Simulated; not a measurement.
# CaSe: a listed cell, distorted in several ways, part 2 of 2

How do energy, forces, pressure and gap of CaSe change under random distortions, further strains and shifts, distortions that keep the symmetry? Each case is one self-consistent run.

DFT PBEsol, scalar-relativistic, plane waves, PAW.

### Step 5. Changed: ecutrho_ratio 12, mp_grid.grid [6, 6, 6], occupations.method tetrahedron, width left out

The COD entry's cell or inner coordinates are ideal or old and differ from later refinements, so a difference from it is no clean test against experiment.

Input file input.yaml:

```yaml
crystal:
  lattice:
    - [0.0, 3.12771404, 3.12771404]
    - [3.06859404, 0.05912, 3.06859404]
    - [3.12771404, 3.12771404, 0.0]
  atoms:
    - { symbol: Ca, position: [0.0, 0.0, 0.0] }
    - { symbol: Se, position: [0.5, 0.5, 0.5] }
basis:
  ecutwfc: 420
  ecutrho_ratio: 12
kpoints:
  mp_grid: { grid: [6, 6, 6] }
hamiltonian:
  xc: pbesol
scf:
  occupations: { method: tetrahedron }
output:
  forces: true
  eigenvalues: true
  stress: true
```

Launch:

```console
> dft run input.yaml --threads 1 --pin off --max-ram 1331MiB --backend cpu --events-out ev --progress --plain --runs-dir out
```

Output (excerpt; [...] marks lines left out):

```text
Warning: output.forces, output.stress, relax.cell or npt_langevin: where a Kohn–Sham band that disperses or a degenerate level is filled in part under the method tetrahedron, the forces or the stress that this run publishes need not agree with its energy (scf.occupations.method in the [...]
Warning: RAYON_NUM_THREADS=1 ignored (pool sized by the plan → 1); use --threads N
[...]
Pseudopotentials: kind: paw
Pseudopotential: Ca, paw, valence charge 10, recommended cutoff 420 eV (normal), Ca.paw
Pseudopotential: Se, paw, valence charge 16, recommended cutoff 420 eV (normal), Se.paw
Functional definition: PBEsol
[...]
Crystal: 2 atoms, lattice volume = 59.459 Å³
Basis set: ecut = 420 eV, 1187 PW (Γ), exchange–correlation on 108×108×108 points (8 copies of the dense FFT grid, shifted against one another)
Bands: 17, of which v1, the nominal top of the filled ones, is band 13 counted from 1 (12 counted from 0)
Symmetry: 12 space group operations
Space group: R-3m (ITA 166), of the structure as read, at distance tolerance 3.9e-5 Å
[...]
SCF iter   5: F=-7221.840304 eV  HF=-7221.840304 eV  |F-HF|=3.49e-8  |Δ(HF+E_count)|=   4.82e-7  Δρ=9.19e-6  dr2=6.56e-8  ethr=3.85e-10  ⟨swp⟩=3.0  Hψ=2275  notcnv=0
[...]
SCF converged after 5 iterations
Stability not checked: this state was not tested for a lower state beside it, because cold or Methfessel-Paxton smearing, or corrected tetrahedra, fill the levels in a way that the test cannot read (fill_not_monotonic; see scf.lower_state_search)
Free energy (F): -7221.840304 eV
[...]
E sigma→0 (E₀):  -7221.840304 eV
Fermi energy:    5.584374 eV
[...]
--- Forces (eV/Å), atoms counted from 1 ---
  atom   1  Ca    -0.00000000     0.00000000    -0.00000000
  atom   2  Se    -0.00000000    -0.00000000     0.00000000
[...]
--- Stress (GPa, compression-positive) ---
       -6.052102      -0.466170       0.466170
       -0.466170      -6.052102      -0.466170
        0.466170      -0.466170      -6.052102
  P = ⅓ Tr σ = -6.0521 GPa (-60.521 kbar)
--- Band table (eV; the first three rows and the last of 32) ---
  k-point 0: bands = ["-40.3438", "-40.3438", "-40.3390", "-40.3390", "-40.3359", "-34.5203", "-15.5733", "-15.5652", "-15.5652", "-5.9024", "5.4431", "5.4431", "5.5844", "7.9831", "9.0879", "9.0879", "9.2788"]
[...]
```

It took 5.5 s on 1 thread of an x86-64 CPU, shared host; peak memory 0.45 GiB.

| run | ending | energy change | pressure (GPa) | gap (eV) | force (eV/Å) | cycles | time |
| --- | --- | --- | --- | --- | --- | --- | --- |
| step 4 | converged | 0 | -6.1 | 2.12 | 0.00 | 6 | 10 s |
| variant | converged | +0.3 meV/atom (σ→0) | -6.1 | 2.12 | 0.00 | 5 | 5.5 s |

Changing the numerical grids, k-point mesh and smearing hardly moves the energy: +0.3 meV/atom.

### Step 6. A distortion that keeps the symmetry

What differs from the listed cell: strain xx, yy, zz, yz, xz, xy = -0.9, -0.9, -0.9, +0.0, +0.0, +0.0 %.

Input file input.yaml:

```yaml
crystal:
  lattice:
    - [0.0, 2.93010544, 2.93010544]
    - [2.93010544, 0.0, 2.93010544]
    - [2.93010544, 2.93010544, 0.0]
  atoms:
    - { symbol: Ca, position: [0.0, 0.0, 0.0] }
    - { symbol: Se, position: [0.5, 0.5, 0.5] }
basis:
  ecutwfc: 420
kpoints:
  mp_grid: { grid: [8, 8, 8] }
hamiltonian:
  xc: pbesol
scf:
  occupations: { method: gaussian, width: 0.02 }
output:
  forces: true
  stress: true
  eigenvalues: true
```

Launch:

```console
> dft run input.yaml --threads 1 --pin off --max-ram 1331MiB --backend cpu --events-out ev --progress --plain --runs-dir out
```

Output (excerpt; [...] marks lines left out):

```text
Warning: RAYON_NUM_THREADS=1 ignored (pool sized by the plan → 1); use --threads N
[...]
[... 4 set-up lines as earlier in the session ...]
[...]
Crystal: 2 atoms, lattice volume = 50.313 Å³
Basis set: ecut = 420 eV, 941 PW (Γ), exchange–correlation on 60×60×60 points (8 copies of the dense FFT grid, shifted against one another)
Bands: 17, of which v1, the nominal top of the filled ones, is band 13 counted from 1 (12 counted from 0)
Symmetry: 48 space group operations
Space group: Fm-3m (ITA 225), of the structure as read, at distance tolerance 3.7e-5 Å
k-points: 29 of 512
[...]
SCF iter   1: F=—  HF=-7222.041714 eV  |F-HF|=—  |Δ(HF+E_count)|=         —  Δρ=2.80e-3  dr2=5.16e-3  ethr=1.77e-3  ⟨swp⟩=7.4  Hψ=2914  notcnv=0
[...]
SCF iter   6: F=-7222.039818 eV  HF=-7222.039818 eV  |F-HF|=8.19e-12  |Δ(HF+E_count)|=   3.59e-8  Δρ=2.84e-6  dr2=2.61e-9  ethr=3.85e-10  ⟨swp⟩=4.8  Hψ=1872  notcnv=0
[...]
SCF converged after 6 iterations
Free energy (F): -7222.039818 eV
[...]
E sigma→0 (E₀):  -7222.039818 eV
Fermi energy:    8.231727 eV
[...]
--- Forces (eV/Å), atoms counted from 1 ---
  atom   1  Ca    -0.00000000    -0.00000000     0.00000000
  atom   2  Se     0.00000000     0.00000000     0.00000000
[...]
--- Stress (GPa, compression-positive) ---
        0.219650       0.000000       0.000000
       -0.000000       0.219650       0.000000
       -0.000000      -0.000000       0.219650
  P = ⅓ Tr σ = 0.2196 GPa (2.196 kbar)
--- Band table (eV; the first three rows and the last of 29) ---
  k-point 0: bands = ["-38.6665", "-38.6665", "-38.6605", "-38.6605", "-38.6605", "-32.1703", "-13.2511", "-13.2511", "-13.2511", "-4.6267", "7.2975", "7.2975", "7.2975", "10.6345", "10.9415", "10.9415", "10.9415"]
[...]
```

It took 3.3 s on 1 thread of an x86-64 CPU, shared host; peak memory 0.34 GiB.

### Step 7. A random distortion, cell strained

Against the listed cell: strain xx, yy, zz, yz, xz, xy = -0.2, -0.4, +1.0, -1.2, +2.0, -0.4 %; atoms moved by 0.06 Å root mean square, at most 0.06 Å.

Input file input.yaml:

```yaml
crystal:
  lattice:
    - [0.04779852, 2.9106254, 2.95227544]
    - [3.00858724, -0.04549284, 3.0455668]
    - [2.93814576, 2.93347528, 0.02494864]
  atoms:
    - { symbol: Ca, position: [0.0073071719, -0.0175033829, 0.0047530447] }
    - { symbol: Se, position: [0.4926928281, 0.5175033829, 0.4952469553] }
basis:
  ecutwfc: 420
kpoints:
  mp_grid: { grid: [8, 8, 8] }
hamiltonian:
  xc: pbesol
scf:
  occupations: { method: gaussian, width: 0.02 }
output:
  forces: true
  stress: true
  eigenvalues: true
  populations: true
```

Launch:

```console
> dft run input.yaml --threads 1 --pin off --max-ram 1331MiB --backend cpu --events-out ev --progress --plain --runs-dir out
```

Output (excerpt; [...] marks lines left out):

```text
Warning: RAYON_NUM_THREADS=1 ignored (pool sized by the plan → 1); use --threads N
[...]
[... 4 set-up lines as earlier in the session ...]
[...]
Crystal: 2 atoms, lattice volume = 51.850 Å³
Basis set: ecut = 420 eV, 985 PW (Γ), exchange–correlation on 60×60×60 points (8 copies of the dense FFT grid, shifted against one another)
Bands: 17, of which v1, the nominal top of the filled ones, is band 13 counted from 1 (12 counted from 0)
Symmetry: 1 space group operations
Space group: P1 (ITA 1), of the structure as read, at distance tolerance 3.7e-5 Å
k-points: 260 of 512 (time reversal used)
[...]
SCF converged after 6 iterations
Free energy (F): -7222.001041 eV
[...]
E sigma→0 (E₀):  -7222.001041 eV
Fermi energy:    7.975485 eV
[...]
--- Forces (eV/Å), atoms counted from 1 ---
  atom   1  Ca     0.23748739    -0.22739919     0.16096923
  atom   2  Se    -0.23747059     0.22738335    -0.16095651
[...]
--- Stress (GPa, compression-positive) ---
       -0.628014       0.333461      -1.118971
        0.333461      -0.567474       0.678820
       -1.118971       0.678820      -1.792190
  P = ⅓ Tr σ = -0.9959 GPa (-9.959 kbar)
--- Band table (eV; the first three rows and the last of 260) ---
  k-point 0: bands = ["-38.9882", "-38.9868", "-38.9841", "-38.9787", "-38.9768", "-32.6044", "-13.6847", "-13.6801", "-13.6781", "-4.8716", "6.7822", "6.9378", "7.0366", "10.0434", "10.5025", "10.6815", "10.7870"]
[...]
--- Löwdin populations: 2 sites ---
  site symbol       q [e]
     0     Ca      8.4367
     1     Se     17.2783
  spilling = 0.010961 (of n_electrons = 26.000000)
```

Run time: 45 s. Hardware: 1 thread of an x86-64 CPU, shared host; peak memory 0.52 GiB.

Site by site:

| atom | Löwdin electrons |
| --- | --- |
| Ca1 | 8.44 |
| Se2 | 17.28 |

The Löwdin counts miss 0.28 of the 26 electrons, which the atomic orbitals do not span, so they are no charges.

### Step 8. A distortion that keeps the symmetry

The change: strain xx, yy, zz, yz, xz, xy = +2.0, +2.0, +2.0, +0.0, +0.0, +0.0 %.

Input file input.yaml:

```yaml
crystal:
  lattice:
    - [0.0, 3.01420364, 3.01420364]
    - [3.01420364, 0.0, 3.01420364]
    - [3.01420364, 3.01420364, 0.0]
  atoms:
    - { symbol: Ca, position: [0.0, 0.0, 0.0] }
    - { symbol: Se, position: [0.5, 0.5, 0.5] }
basis:
  ecutwfc: 420
kpoints:
  mp_grid: { grid: [8, 8, 8] }
hamiltonian:
  xc: pbesol
scf:
  occupations: { method: gaussian, width: 0.02 }
output:
  forces: true
  stress: true
  eigenvalues: true
  populations: true
```

Launch:

```console
> dft run input.yaml --threads 1 --pin off --max-ram 1331MiB --backend cpu --events-out ev --progress --plain --runs-dir out
```

Output (excerpt; [...] marks lines left out):

```text
Warning: RAYON_NUM_THREADS=1 ignored (pool sized by the plan → 1); use --threads N
[...]
[... 4 set-up lines as earlier in the session ...]
[...]
Crystal: 2 atoms, lattice volume = 54.771 Å³
Basis set: ecut = 420 eV, 1067 PW (Γ), exchange–correlation on 60×60×60 points (8 copies of the dense FFT grid, shifted against one another)
Bands: 17, of which v1, the nominal top of the filled ones, is band 13 counted from 1 (12 counted from 0)
[... 1 set-up line as earlier in the session ...]
Space group: Fm-3m (ITA 225), of the structure as read, at distance tolerance 3.8e-5 Å
k-points: 29 of 512
[...]
SCF iter   1: F=—  HF=-7221.991506 eV  |F-HF|=—  |Δ(HF+E_count)|=         —  Δρ=2.76e-3  dr2=6.08e-3  ethr=1.77e-3  ⟨swp⟩=7.1  Hψ=2934  notcnv=0
[...]
SCF converged after 6 iterations
Free energy (F): -7221.989476 eV
[...]
E sigma→0 (E₀):  -7221.989476 eV
Fermi energy:    7.368600 eV
[...]
--- Forces (eV/Å), atoms counted from 1 ---
  atom   1  Ca    -0.00000000     0.00000000    -0.00000000
  atom   2  Se     0.00000000    -0.00000000    -0.00000000
[...]
--- Stress (GPa, compression-positive) ---
       -3.554930       0.000000      -0.000000
        0.000000      -3.554930      -0.000000
       -0.000000       0.000000      -3.554930
  P = ⅓ Tr σ = -3.5549 GPa (-35.549 kbar)
--- Band table (eV; the first three rows and the last of 29) ---
  k-point 0: bands = ["-39.5539", "-39.5539", "-39.5492", "-39.5492", "-39.5492", "-33.3945", "-14.4579", "-14.4579", "-14.4579", "-5.3012", "6.3345", "6.3345", "6.3345", "9.2272", "10.0072", "10.0072", "10.0072"]
[...]
--- Löwdin populations: 2 sites ---
  site symbol       q [e]
     0     Ca      8.4438
     1     Se     17.2796
  spilling = 0.010641 (of n_electrons = 26.000000)
```

Wall time 4.5 s (1 thread of an x86-64 CPU, shared host); peak memory 0.34 GiB.

Site by site:

| atom | Löwdin electrons |
| --- | --- |
| Ca1 | 8.44 |
| Se2 | 17.28 |

The Löwdin counts miss 0.28 of the 26 electrons, which the atomic orbitals do not span, so they are no charges.

### Step 9. The same system, input altered

Edit input.yaml of step 8 so:

```diff
@@ -13,9 +13,9 @@
 hamiltonian:
-  xc: pbesol
+  x: pbesol
 scf:
   occupations: { method: gaussian, width: 0.02 }
+  max_iter: 80
 output:
   forces: true
+  eigenvalues: true
   stress: true
-  eigenvalues: true
-  populations: true
```

Launch:

```console
> dft run input.yaml --threads 1 --pin off --max-ram 1331MiB --backend cpu --events-out ev --progress --plain --runs-dir out
```

Output:

```text
Error: YAML parse error: error: line 14 column 3: unknown field `x`, expected one of xc, dispersion, noncollinear_xc, pseudopotentials, hubbard, deformation_potential_offset, integrals
  --> <input>:14:3
   |
12 |   mp_grid: { grid: [8, 8, 8] }
13 | hamiltonian:
14 |   x: pbesol
   |   ^ unknown field `x`, expected one of xc, dispersion, noncollinear_xc, pseudopotentials, hubbard, deformation_potential_offset, integrals
15 | scf:
16 |   occupations: { method: gaussian, width: 0.02 }
   |
```

Wall time 0.07 s (1 thread, shared host); peak memory 0.04 GiB.

### Step 10. Diagnosis

The program refused the input before any cycle. Its message: «line 14 column 3: unknown field `x`, expected one of xc, dispersion, noncollinear_xc, pseudopotentials, hubbard, deformation_potential_offset, ...»

Look at the input: hamiltonian.x is pbesol. One keyword is written wrongly, so the input can't be read.

The cure: correct the name of the key.

### Step 11. All points side by side

The summary covers parts 1 to 2.

```
step                                  case  energy (meV/atom)  pressure (GPa)  largest force (eV/Å)  gap on the mesh (eV)
   2        a distortion of lower symmetry               +0.0             6.5                  0.00                  1.59
   4        a distortion of lower symmetry              +14.2            -6.1                  0.00                  2.12
   6  a distortion that keeps the symmetry              -85.2             0.2                  0.00                  1.87
   7    a random distortion, cell strained              -65.8            -1.0                  0.37                  1.88
   8  a distortion that keeps the symmetry              -60.0            -3.6                  0.00                  2.07
```

Energies are counted from step 2, with the smearing taken to zero. 

What this shows: Among the distorted cells of the listed formula and level the largest force, 0.37 eV/Å, comes in step 7, shared by 2 atoms. The pressure is 6.5 GPa in the smallest cell and -6.1 GPa in the largest; between them shape and moved atoms count too. Among the distorted cells of the listed formula and level the gap runs from 1.59 eV to 2.12 eV.

The gaps are Kohn-Sham values of a semilocal functional, not quasiparticle or optical gaps. Such gaps usually fall short of the measured ones.
